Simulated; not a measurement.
# As2Se3: a trial structure relaxed

The task: take a trial cell of As2Se3 to zero force and stress.

Program: an electronic-structure code. Level of theory: DFT PBE, scalar-relativistic, plane waves, PAW. These are calculated values, not measurements.

2 further runs of the same task are left out: 2 that didn't finish.

## (1) The system as given

It takes space group R-3m (No. 166, trigonal). The conventional cell has a = 8.001 Å, b = 8.001 Å, c = 9.561 Å, α = 90.00°, β = 90.00°, γ = 120.00°. As (site symmetry 3m) is surrounded by 3 Se at 2.31 Å. Around Se (site symmetry 2/m) lie 2 As at 2.31 Å.

Coordinates:

```
CELL_PARAMETERS angstrom
4.00039 2.30963 3.18702
-4.00039 2.30963 3.18702
0.00000 -4.61926 3.18702
ATOMIC_POSITIONS crystal
As 0.81876 0.81876 0.81876
As 0.18124 0.18124 0.18124
Se 0.00000 0.50000 0.00000
Se 0.00000 0.00000 0.50000
Se 0.50000 0.00000 0.00000
```

The cell is invented: species swapped into a database cell of Br2Cl3 (R-3m, No. 166), with As on the Br sites and Se on the Cl sites. Lengths come from tabulated atomic sizes and are only a guess.

## (2) Probe: one point on a coarse mesh

Input file input.yaml:

```yaml
crystal:
  lattice:
    - [4.00039361, 2.30962833, 3.18701608]
    - [-4.00039361, 2.30962833, 3.18701608]
    - [0.0, -4.61925666, 3.18701608]
  atoms:
    - { symbol: As, position: [0.81875676, 0.81875676, 0.81875676] }
    - { symbol: As, position: [0.18124324, 0.18124324, 0.18124324] }
    - { symbol: Se, position: [0.0, 0.5, 0.0] }
    - { symbol: Se, position: [0.0, 0.0, 0.5] }
    - { symbol: Se, position: [0.5, 0.0, 0.0] }
basis:
  ecutwfc: 420
kpoints:
  mp_grid: { grid: [3, 3, 3] }
hamiltonian:
  xc: pbe
scf:
  occupations: { method: gaussian, width: 0.1 }
  lower_state_search: "off"
output:
  forces: true
  stress: true
  eigenvalues: true
```

Run with:

```bash
$ dft run input.yaml --threads 1 --pin off --max-ram 2560MiB --backend cpu --events-out ev --progress --plain --runs-dir out
```

Log, shortened:

```text
Warning: RAYON_NUM_THREADS=1 ignored (pool sized by the plan → 1); use --threads N
[...]
Pseudopotentials: kind: paw
Pseudopotential: As, paw, valence charge 15, recommended cutoff 420 eV (normal), As.paw
Pseudopotential: Se, paw, valence charge 16, recommended cutoff 420 eV (normal), Se.paw
Functional definition: PBE
[...]
Crystal: 5 atoms, lattice volume = 176.677 Å³
Basis set: ecut = 420 eV, 3467 PW (Γ), exchange–correlation on 80×80×80 points (8 copies of the dense FFT grid, shifted against one another)
Bands: 47, of which v1, the nominal top of the filled ones, is band 39 counted from 1 (38 counted from 0)
Symmetry: 12 space group operations
Space group: R-3m (ITA 166), of the structure as read, at distance tolerance 5.6e-5 Å
[...]
SCF converged after 7 iterations
Free energy (F): -26116.742350 eV
[...]
E sigma→0 (E₀):  -26116.725900 eV
Entropy (-TS):   -0.032900 eV (-6.580 meV/atom)
Fermi energy:    3.741004 eV
[...]
--- Forces (eV/Å), atoms counted from 1 ---
  atom   1  As     0.00000000    -0.00000000    -0.20532264
  atom   2  As    -0.00000000     0.00000000     0.20532264
  atom   3  Se     0.00000000     0.00000000     0.00000000
  atom   4  Se    -0.00000000    -0.00000000    -0.00000000
  atom   5  Se    -0.00000000    -0.00000000    -0.00000000
[...]
--- Stress (GPa, compression-positive) ---
        7.352807      -0.000000       0.000000
       -0.000000       7.352807      -0.000000
        0.000000      -0.000000       1.420022
  P = ⅓ Tr σ = 5.3752 GPa (53.752 kbar)
--- Band table (eV; the first three rows and the last of 6) ---
[...]
```

It took 5.9 s on 1 thread of Arm Neoverse N1, shared host; peak memory 0.4 GiB.

Read-out: pressure 5.4 GPa, largest force 0.21 eV/Å, gap on this mesh 0.03 eV. A guess like this is first relaxed loosely on the coarse mesh.

## (3) Rough relaxation on the coarse mesh

input.yaml: that of step 2 with these lines changed.

```diff
@@ -24 +24,6 @@
   eigenvalues: true
+relax:
+  adjacent_minimum: "off"
+  f_tol: 0.04
+  max_steps: 70
+  cell: { stress_tol: 0.4 }
```

Run with:

```bash
$ dft run input.yaml --threads 1 --pin off --max-ram 2560MiB --backend cpu --events-out ev --progress --plain --runs-dir out
```

Log:

```text
Warning: RAYON_NUM_THREADS=1 ignored (pool sized by the plan → 1); use --threads N
Engine: dft, aarch64-unknown-linux-gnu
[... 4 set-up lines as earlier in the session ...]
  parameter kappa = 0.804
  parameter beta = 0.06672455060314922
  exchange = pbe_x(kappa = kappa, mu = beta*pi^2/3)
  correlation = pbe_c(beta = beta)
Crystal: 5 atoms, lattice volume = 176.677 Å³
Basis set: ecut = 420 eV, 3467 PW (Γ), exchange–correlation on 80×80×80 points (8 copies of the dense FFT grid, shifted against one another)
Bands: 47, of which v1, the nominal top of the filled ones, is band 39 counted from 1 (38 counted from 0)
[... 2 set-up lines as earlier in the session ...]
k-points: 6 of 27
Non-local potential: As, projectors of the file, l = 0: 2, l = 1: 2, l = 2: 3, l = 3: 1
Non-local potential: Se, projectors of the file, l = 0: 2, l = 1: 2, l = 2: 3, l = 3: 1
PAW form: soft (Blöchl's): semilocal exchange-correlation on the pseudo side does not see the compensation charge
PAW one-centre angular grid: As, 590 points (default); XC on 64 Gauss nodes
PAW one-centre angular grid: Se, 590 points (default); XC on 64 Gauss nodes
Initial density: superposition of atomic densities (neutral atoms: chi_scale 0, normalization atom), corrected by the library's trained network
Initial wavefunctions: pseudopotential atomic-orbital guess
Functional: x = pbe(κ = 0.804, μ = 0.2195149727645171), c = pbe(β = 0.06672455060314922)
SCF iter   1: F=—  HF=-26116.742658 eV  |F-HF|=—  |Δ(HF+E_count)|=         —  Δρ=2.29e-3  dr2=8.50e-3  ethr=1.77e-3  ⟨swp⟩=6.3  Hψ=1058  notcnv=0  defer=3
preconditioner: auto → LDOS  [metal: Δε(μ)=0.031 eV  Ē_g=9.936 eV  σ=0.100 eV  W_gap=0.17  n_scr=32 (ndim 8)  ℏωp=14.8 eV  f_vac=0.289  D(μ)=6.31/eV (n_scr^D=56)  β→1.0]
SCF iter   2: F=—  HF=-26116.742839 eV  |F-HF|=—  |Δ(HF+E_count)|=   1.81e-4  Δρ=8.45e-4  dr2=1.39e-3  ethr=1.09e-5  ⟨swp⟩=2.0  Hψ=494  notcnv=0  defer=8
SCF iter   3: F=—  HF=-26116.742416 eV  |F-HF|=—  |Δ(HF+E_count)|=   4.23e-4  Δρ=1.96e-4  dr2=1.17e-4  ethr=1.78e-6  ⟨swp⟩=2.0  Hψ=411  notcnv=0  defer=8
SCF iter   4: F=—  HF=-26116.742383 eV  |F-HF|=—  |Δ(HF+E_count)|=   3.22e-5  Δρ=6.76e-5  dr2=1.08e-5  ethr=1.50e-7  ⟨swp⟩=2.0  Hψ=405  notcnv=0  defer=8
SCF iter   5: F=—  HF=-26116.742351 eV  |F-HF|=—  |Δ(HF+E_count)|=   3.25e-5  Δρ=2.62e-5  dr2=2.28e-6  ethr=1.38e-8  ⟨swp⟩=2.0  Hψ=410  notcnv=0  defer=8
SCF iter   6: F=—  HF=-26116.742350 eV  |F-HF|=—  |Δ(HF+E_count)|=   5.33e-7  Δρ=1.26e-5  dr2=4.44e-7  ethr=2.92e-9  ⟨swp⟩=2.0  Hψ=404  notcnv=0  defer=8
SCF iter   7: F=-26116.742350 eV  HF=-26116.742350 eV  |F-HF|=2.46e-8  |Δ(HF+E_count)|=   1.21e-7  Δρ=4.49e-6  dr2=5.39e-8  ethr=1.28e-10  ⟨swp⟩=9.2  Hψ=1152  notcnv=0
SCF 1 converged in 7 iterations: F = -26116.742350 eV  dr2 = 5.39e-8
relax step   1: F+E_penalty+E_count = -26116.74235015 eV  Δ(F+E_penalty+E_count) = +0.000e0 eV  max|allowed force component| = 2.053e-1 eV/Å  Δτ_max = 0.0000 Å  P = +5.375 GPa  Ω = 176.677 Å³  (7 SCF iters, dr2 threshold 1.00e-7 eV, accepted)
Crystal: 5 atoms, lattice volume = 198.182 Å³
Basis set: ecut = 420 eV, 3875 PW (Γ), exchange–correlation on 80×80×80 points (8 copies of the dense FFT grid, shifted against one another)
Initial density: handed on by an earlier stage of this run
Initial wavefunctions: those handed on with the density
iter 1 solved again at ethr=1.16e-4 eV; its pass at ethr=3.10e-3 eV (dr2=9.01e-2 eV) is discarded
SCF iter   1: F=—  HF=-26117.183124 eV  |F-HF|=—  |Δ(HF+E_count)|=         —  Δρ=4.83e-3  dr2=9.08e-2  ethr=1.16e-4  ⟨swp⟩=2.2  Hψ=1472  notcnv=0
preconditioner: auto → LDOS  [metal: Δε(μ)=0.093 eV  Ē_g=9.455 eV  σ=0.100 eV  W_gap=0.49  n_scr=32 (ndim 8)  ℏωp=14.0 eV  f_vac=0.323  D(μ)=6.34/eV (n_scr^D=44)  β→1.0]
SCF iter   2: F=—  HF=-26117.165823 eV  |F-HF|=—  |Δ(HF+E_count)|=   1.73e-2  Δρ=2.53e-3  dr2=1.93e-2  ethr=1.16e-4  ⟨swp⟩=2.0  Hψ=407  notcnv=0
SCF iter   3: F=—  HF=-26117.163686 eV  |F-HF|=—  |Δ(HF+E_count)|=   2.14e-3  Δρ=1.19e-3  dr2=6.32e-3  ethr=2.47e-5  ⟨swp⟩=2.0  Hψ=374  notcnv=0
SCF iter   4: F=—  HF=-26117.162669 eV  |F-HF|=—  |Δ(HF+E_count)|=   1.02e-3  Δρ=5.72e-4  dr2=1.26e-3  ethr=8.11e-6  ⟨swp⟩=2.0  Hψ=332  notcnv=0
SCF iter   5: F=—  HF=-26117.162428 eV  |F-HF|=—  |Δ(HF+E_count)|=   2.40e-4  Δρ=1.02e-4  dr2=4.07e-5  ethr=1.61e-6  ⟨swp⟩=2.0  Hψ=351  notcnv=0
SCF iter   6: F=—  HF=-26117.162298 eV  |F-HF|=—  |Δ(HF+E_count)|=   1.30e-4  Δρ=2.32e-5  dr2=1.68e-6  ethr=5.22e-8  ⟨swp⟩=2.0  Hψ=359  notcnv=0
SCF iter   7: F=-26117.162299 eV  HF=-26117.162299 eV  |F-HF|=1.41e-8  |Δ(HF+E_count)|=   8.43e-7  Δρ=5.11e-6  dr2=4.64e-8  ethr=6.41e-10  ⟨swp⟩=9.2  Hψ=1491  notcnv=0
SCF 2 converged in 7 iterations: F = -26117.162299 eV  dr2 = 4.64e-8
relax step   2: F+E_penalty+E_count = -26117.16229923 eV  Δ(F+E_penalty+E_count) = -4.199e-1 eV  max|allowed force component| = 1.961e-1 eV/Å  Δτ_max = 0.0046 Å  P = +1.743 GPa  Ω = 198.182 Å³  energy of the carried Pulay correction = -1.230e-3 eV  (7 SCF iters, dr2 threshold 5.00e-7 eV, accepted)
Crystal: 5 atoms, lattice volume = 214.471 Å³
Basis set: ecut = 420 eV, 4181 PW (Γ), exchange–correlation on 80×80×80 points (8 copies of the dense FFT grid, shifted against one another)
iter 1 solved again at ethr=6.99e-5 eV; its pass at ethr=3.10e-3 eV (dr2=5.45e-2 eV) is discarded
SCF iter   1: F=—  HF=-26117.304691 eV  |F-HF|=—  |Δ(HF+E_count)|=         —  Δρ=3.89e-3  dr2=5.44e-2  ethr=6.99e-5  ⟨swp⟩=1.2  Hψ=1539  notcnv=0
preconditioner: auto → Resta (q_TF=auto, 2.305 Å⁻¹)  ε∞=3.1  [insulator: Δε(μ)=0.285 eV  Ē_g=9.166 eV  σ=0.100 eV  W_gap=0.96  n_scr=32 (ndim 8)  ℏωp=13.4 eV  f_vac=0.338  D(μ)=1.09/eV (n_scr^D=0)  ε∞_Penn≈3.1]
SCF iter   2: F=—  HF=-26117.291859 eV  |F-HF|=—  |Δ(HF+E_count)|=   1.28e-2  Δρ=1.53e-3  dr2=6.05e-3  ethr=6.97e-5  ⟨swp⟩=2.0  Hψ=383  notcnv=0
preconditioner: auto → LDOS  [insulator: Δε(μ)=0.261 eV  Ē_g=9.156 eV  σ=0.100 eV  W_gap=0.94  n_scr=32 (ndim 8)  ℏωp=13.4 eV  f_vac=0.336  D(μ)=1.76/eV (n_scr^D=6)  ε∞_Penn≈3.1  β→1.0]
SCF iter   3: F=—  HF=-26117.291342 eV  |F-HF|=—  |Δ(HF+E_count)|=   5.18e-4  Δρ=5.94e-4  dr2=1.49e-3  ethr=7.75e-6  ⟨swp⟩=3.0  Hψ=657  notcnv=0
SCF iter   4: F=—  HF=-26117.290935 eV  |F-HF|=—  |Δ(HF+E_count)|=   4.07e-4  Δρ=1.46e-4  dr2=5.08e-5  ethr=1.91e-6  ⟨swp⟩=2.0  Hψ=424  notcnv=0
SCF iter   5: F=—  HF=-26117.290844 eV  |F-HF|=—  |Δ(HF+E_count)|=   9.05e-5  Δρ=3.99e-5  dr2=3.29e-6  ethr=6.51e-8  ⟨swp⟩=2.0  Hψ=518  notcnv=0
SCF iter   6: F=—  HF=-26117.290839 eV  |F-HF|=—  |Δ(HF+E_count)|=   5.75e-6  Δρ=1.56e-5  dr2=4.15e-7  ethr=6.41e-10  ⟨swp⟩=9.5  Hψ=1584  notcnv=0
SCF iter   7: F=-26117.290839 eV  HF=-26117.290839 eV  |F-HF|=4.21e-8  |Δ(HF+E_count)|=   4.07e-7  Δρ=3.51e-6  dr2=2.52e-8  ethr=5.32e-10  ⟨swp⟩=6.0  Hψ=1271  notcnv=0
SCF 3 converged in 7 iterations: F = -26117.290839 eV  dr2 = 2.52e-8
relax step   3: F+E_penalty+E_count = -26117.29083890 eV  Δ(F+E_penalty+E_count) = -1.285e-1 eV  max|allowed force component| = 2.664e-1 eV/Å  Δτ_max = 0.0756 Å  P = -0.043 GPa  Ω = 214.471 Å³  energy of the carried Pulay correction = -2.073e-3 eV  (7 SCF iters, dr2 threshold 5.00e-7 eV, accepted)
[... 13 lines left out ...]
relax step   4: F+E_penalty+E_count = -26117.38172075 eV  Δ(F+E_penalty+E_count) = -9.088e-2 eV  max|allowed force component| = 1.063e-2 eV/Å  Δτ_max = 0.1910 Å  P = -1.555 GPa  Ω = 220.725 Å³  energy of the carried Pulay correction = -2.378e-3 eV  (8 SCF iters, dr2 threshold 5.00e-7 eV, accepted)
[... 13 lines left out ...]
relax step   5: F+E_penalty+E_count = -26117.44768817 eV  Δ(F+E_penalty+E_count) = -6.597e-2 eV  max|allowed force component| = 2.776e-1 eV/Å  Δτ_max = 0.1607 Å  P = -1.944 GPa  Ω = 213.936 Å³  energy of the carried Pulay correction = -2.046e-3 eV  (8 SCF iters, dr2 threshold 5.00e-7 eV, accepted)
[... 12 lines left out ...]
relax step   6: F+E_penalty+E_count = -26117.56279453 eV  Δ(F+E_penalty+E_count) = -1.151e-1 eV  max|allowed force component| = 3.295e-2 eV/Å  Δτ_max = 0.0960 Å  P = -0.228 GPa  Ω = 194.532 Å³  energy of the carried Pulay correction = -1.032e-3 eV  (7 SCF iters, dr2 threshold 5.00e-7 eV, accepted)
[... 11 lines left out ...]
relax step   7: F+E_penalty+E_count = -26117.57502841 eV  Δ(F+E_penalty+E_count) = -1.223e-2 eV  max|allowed force component| = 3.755e-2 eV/Å  Δτ_max = 0.0089 Å  P = -0.059 GPa  Ω = 196.745 Å³  energy of the carried Pulay correction = -1.153e-3 eV  (6 SCF iters, dr2 threshold 5.00e-7 eV, accepted)
[... 14 lines left out ...]
relax step   8: F+E_penalty+E_count = -26117.57824386 eV  Δ(F+E_penalty+E_count) = -3.215e-3 eV  max|allowed force component| = 3.721e-2 eV/Å  Δτ_max = 0.0281 Å  P = +0.126 GPa  Ω = 201.601 Å³  energy of the carried Pulay correction = -1.413e-3 eV  (9 SCF iters, accepted)
Initial wavefunctions: pseudopotential atomic-orbital guess (no wavefunctions were taken with the density)
iter 1 solved again at ethr=9.65e-8 eV; its pass at ethr=3.10e-3 eV (dr2=7.53e-5 eV) is discarded
SCF iter   1: F=—  HF=-26117.551191 eV  |F-HF|=—  |Δ(HF+E_count)|=         —  Δρ=8.81e-4  dr2=5.41e-5  ethr=9.65e-8  ⟨swp⟩=3.0  Hψ=1690  notcnv=0
preconditioner: auto → Resta (q_TF=auto, 2.329 Å⁻¹)  ε∞=3.2  [insulator: Δε(μ)=0.469 eV  Ē_g=9.301 eV  σ=0.100 eV  W_gap=1.00  n_scr=44 (ndim 8)  ℏωp=13.8 eV  f_vac=0.328  D(μ)=0.01/eV (n_scr^D=0)  ε∞_Penn≈3.2]
SCF iter   2: F=—  HF=-26117.575568 eV  |F-HF|=—  |Δ(HF+E_count)|=   2.44e-2  Δρ=4.45e-4  dr2=1.25e-5  ethr=6.94e-8  ⟨swp⟩=4.0  Hψ=695  notcnv=0
SCF iter   3: F=—  HF=-26117.586394 eV  |F-HF|=—  |Δ(HF+E_count)|=   1.08e-2  Δρ=1.01e-4  dr2=1.58e-6  ethr=1.61e-8  ⟨swp⟩=3.0  Hψ=413  notcnv=0
SCF iter   4: F=—  HF=-26117.587023 eV  |F-HF|=—  |Δ(HF+E_count)|=   6.29e-4  Δρ=1.38e-5  dr2=1.96e-7  ethr=2.03e-9  ⟨swp⟩=2.0  Hψ=427  notcnv=0
SCF iter   5: F=—  HF=-26117.587032 eV  |F-HF|=—  |Δ(HF+E_count)|=   9.14e-6  Δρ=3.26e-6  dr2=4.82e-8  ethr=2.51e-10  ⟨swp⟩=2.0  Hψ=517  notcnv=0
SCF iter   6: F=—  HF=-26117.587032 eV  |F-HF|=—  |Δ(HF+E_count)|=   1.84e-7  Δρ=1.16e-6  dr2=1.03e-8  ethr=6.18e-11  ⟨swp⟩=2.0  Hψ=353  notcnv=0
SCF iter   7: F=-26117.587032 eV  HF=-26117.587032 eV  |F-HF|=7.09e-10  |Δ(HF+E_count)|=   2.18e-8  Δρ=3.09e-7  dr2=6.23e-10  ethr=4.10e-12  ⟨swp⟩=5.8  Hψ=1028  notcnv=0
SCF 9 converged in 7 iterations: F = -26117.587032 eV  dr2 = 6.23e-10
relax step   9: F+E_penalty+E_count = -26117.58703190 eV  Δ(F+E_penalty+E_count) = -8.788e-3 eV  max|allowed force component| = 3.677e-2 eV/Å  Δτ_max = 0.0000 Å  P = +0.202 GPa  Ω = 201.601 Å³  stress off target by 2.41e-1 GPa  SCF on the basis re-selected at this cell (its energy is not comparable with the rows above)  (7 SCF iters)
basis re-selected at this cell: Δ(F+E_penalty+E_count) = -8.788e-3 eV, ΔP = +0.076 GPa vs the last step (what re-selecting the basis moved, of the pressure what is left beyond the Pulay correction that the steps carried, after the strain that the cell walked since its last selection, with what the two solves' SCF thresholds leave and, on support functions, any second-order correction that the steps lacked; it is no measure of the basis error at this ecutwfc). This SCF's stress stands 2.41e-1 GPa from its target on what of the cell is left free (relax.cell.stress_tol is 4.00e-1 GPa) and its largest allowed force component is 3.68e-2 eV/Å (relax.f_tol is 4.00e-2 eV/Å): within both
SCF converged after 7 iterations
Free energy (F): -26117.587032 eV
Harris-Foulkes:  -26117.587032 eV  (|F-HF|=7.09e-10)
Internal energy: -26117.586974 eV  (E = F + TS)
E sigma→0 (E₀):  -26117.587003 eV
Entropy (-TS):   -0.000058 eV (-0.012 meV/atom)
Fermi energy:    2.640849 eV
--- Per-component energies (eV) ---
  E_band       = -2093.046236
  E_kinetic    = 553.495773
  E_local      = -14772.362586  (includes V_loc(G=0)·N_el)
  E_nonlocal   = -3127.086437
  E_hartree    = 7288.504141
  E_xc         = -466.253506
  E_vxc        = -446.008530  (∫ρ·V_xc dr)
  E_paw        = -9403.361109  (= ΣΔE_a)
  E_vpaw       = 1121.910229  (= ΣTr[D̂ρ^β])
  E_aug_tail   = -0.001794  (compensation charges beyond the density's cutoff)
  E_ewald      = -6190.521455
  E_smearing   = -0.000058  (= −TS)
  E_closure    = 0.000000  (closes the sum)
  Σ components = -26117.587032   (vs F -26117.587032, Δ=0.00e0)
--- Forces (eV/Å), atoms counted from 1 ---
  atom   1  As    -0.00000000    -0.00000000    -0.03677203
  atom   2  As     0.00000000     0.00000000     0.03677203
  atom   3  Se    -0.00000000     0.00000000    -0.00000000
  atom   4  Se    -0.00000000    -0.00000000     0.00000000
  atom   5  Se     0.00000000     0.00000000    -0.00000000
  max |Σ_I F_I| component: 5.78e-19 eV/Å
--- Stress (GPa, compression-positive) ---
        0.181827       0.000000      -0.000000
        0.000000       0.181827       0.000000
       -0.000000      -0.000000       0.241105
  P = ⅓ Tr σ = 0.2016 GPa (2.016 kbar)
--- Band table (eV; the first three rows and the last of 6) ---
  k-point 0: bands = ["-44.6336", "-44.6332", "-44.6332", "-44.5908", "-44.5907", "-44.5907", "-44.5259", "-44.5259", "-44.5255", "-44.3901", "-44.3901", "-44.3900", "-44.3842", "-44.3842", "-44.3842", "-33.7689", "-33.7689", "-33.7684", "-33.7684", "-33.7318", "-33.7318", "-33.7316", "-33.7316", "-33.7229", "-33.7227", "-11.5075", "-9.6611", "-9.6611", "-9.0410", "-4.9514", "-2.4313", "-2.4313", "-0.0427", "0.7670", "0.7670", "1.6513", "1.9655", "1.9655", "2.1717", "2.9266", "2.9266", "3.3252", "6.6837", "7.1263", "8.7474", "8.7474", "8.7826"]
  k-point 1: bands = ["-44.6335", "-44.6333", "-44.6332", "-44.5908", "-44.5907", "-44.5907", "-44.5259", "-44.5258", "-44.5256", "-44.3901", "-44.3901", "-44.3900", "-44.3842", "-44.3842", "-44.3842", "-33.7689", "-33.7688", "-33.7685", "-33.7684", "-33.7318", "-33.7317", "-33.7316", "-33.7316", "-33.7229", "-33.7227", "-11.2951", "-10.4550", "-9.6572", "-7.9681", "-5.9901", "-2.4239", "-1.3754", "-0.2349", "0.6418", "0.8658", "1.0063", "1.3739", "1.9869", "2.0324", "2.8875", "3.8387", "4.2535", "6.3854", "7.4074", "7.6846", "7.8250", "9.4201"]
  k-point 2: bands = ["-44.6335", "-44.6333", "-44.6332", "-44.5908", "-44.5907", "-44.5907", "-44.5259", "-44.5258", "-44.5256", "-44.3901", "-44.3901", "-44.3900", "-44.3842", "-44.3842", "-44.3842", "-33.7689", "-33.7688", "-33.7685", "-33.7684", "-33.7318", "-33.7317", "-33.7316", "-33.7316", "-33.7229", "-33.7227", "-11.2616", "-10.4393", "-9.7199", "-7.9782", "-5.9847", "-2.3891", "-1.3949", "-0.3967", "0.5781", "0.6762", "0.9007", "1.8527", "1.9182", "2.0429", "3.0145", "3.9712", "4.1975", "6.7503", "7.6465", "8.0989", "8.1600", "9.2017"]
  k-point 5: bands = ["-44.6335", "-44.6333", "-44.6332", "-44.5908", "-44.5907", "-44.5907", "-44.5259", "-44.5258", "-44.5256", "-44.3901", "-44.3901", "-44.3900", "-44.3842", "-44.3842", "-44.3842", "-33.7689", "-33.7688", "-33.7685", "-33.7684", "-33.7318", "-33.7317", "-33.7316", "-33.7316", "-33.7229", "-33.7227", "-11.2091", "-10.4919", "-9.7144", "-8.0059", "-5.9685", "-2.4630", "-1.3814", "-0.7535", "0.4945", "0.9830", "1.1430", "1.7900", "2.0074", "2.1219", "3.1856", "3.9980", "4.1131", "6.8061", "7.7738", "7.8225", "8.5333", "8.9253"]
--- Relaxed structure (8 steps of the walk, 8 accepted, 1 SCFs on fresh bases) ---
  F+E_penalty+E_count = -26117.58703190 eV   max|allowed force component| = 3.677e-2 eV/Å   (the final SCF, on the basis selected at the relaxed cell)
  cell:  # Å, volume = 201.6011 Å³
    - [3.97743046266052, 2.2963705483000694, 3.678723529696726]
    - [-3.97743046266052, 2.2963705483000694, 3.678723529696726]
    - [-1.790053673946289e-33, -4.592741096600139, 3.678723529696726]
  atoms:
    - { symbol: As, position: [0.7655561021972044, 0.7655561021972044, 0.7655561021972044] }
    - { symbol: As, position: [0.23444389780279531, 0.23444389780279531, 0.23444389780279531] }
    - { symbol: Se, position: [-2.7755575615628914e-17, 0.5, 0.0] }
    - { symbol: Se, position: [0.0, 0.0, 0.5] }
    - { symbol: Se, position: [0.5, -2.7755575615628914e-17, 0.0] }
```

Run time: 66 s. Hardware: 1 thread of Arm Neoverse N1, shared host; peak memory 0.43 GiB.

Step by step:

```csv
step,E - E(step 1) (eV/cell),largest force component (eV/Å),pressure (GPa),volume (Å³)
1,0.0000,0.2053,5.38,176.68
2,-0.4199,0.1961,1.74,198.18
3,-0.5485,0.2664,-0.04,214.47
4,-0.6394,0.0106,-1.55,220.72
5,-0.7053,0.2776,-1.94,213.94
6,-0.8204,0.0330,-0.23,194.53
7,-0.8327,0.0376,-0.06,196.75
8,-0.8359,0.0372,0.13,201.60
9,-0.8447,0.0368,0.20,201.60
```

Step 1 is the start. Step 9 repeats the geometry before it on a plane-wave basis chosen anew for that cell, so its energy need not be comparable with the rows above.

Lengths and angles in the start's conventional setting:

|  | before | after | change |
| --- | --- | --- | --- |
| a (Å) | 8.001 | 7.955 | -0.6 % |
| b (Å) | 8.001 | 7.955 | -0.6 % |
| c (Å) | 9.561 | 11.036 | +15.4 % |
| volume (Å³/atom) | 35.34 | 40.32 | +14.1 % |
| shortest distance (Å) | 2.314 | 2.415 | +4.4 % |
| space group (0.01 Å) | R-3m | R-3m | same |

The end holds layers, chains or molecules that no bond joins, and this functional has no dispersion term, so the space between them comes out too large.

Forces and stress were held to the start's 12 operations: a distortion of lower symmetry was not tested.

(Part 1 of 3 ends here.)
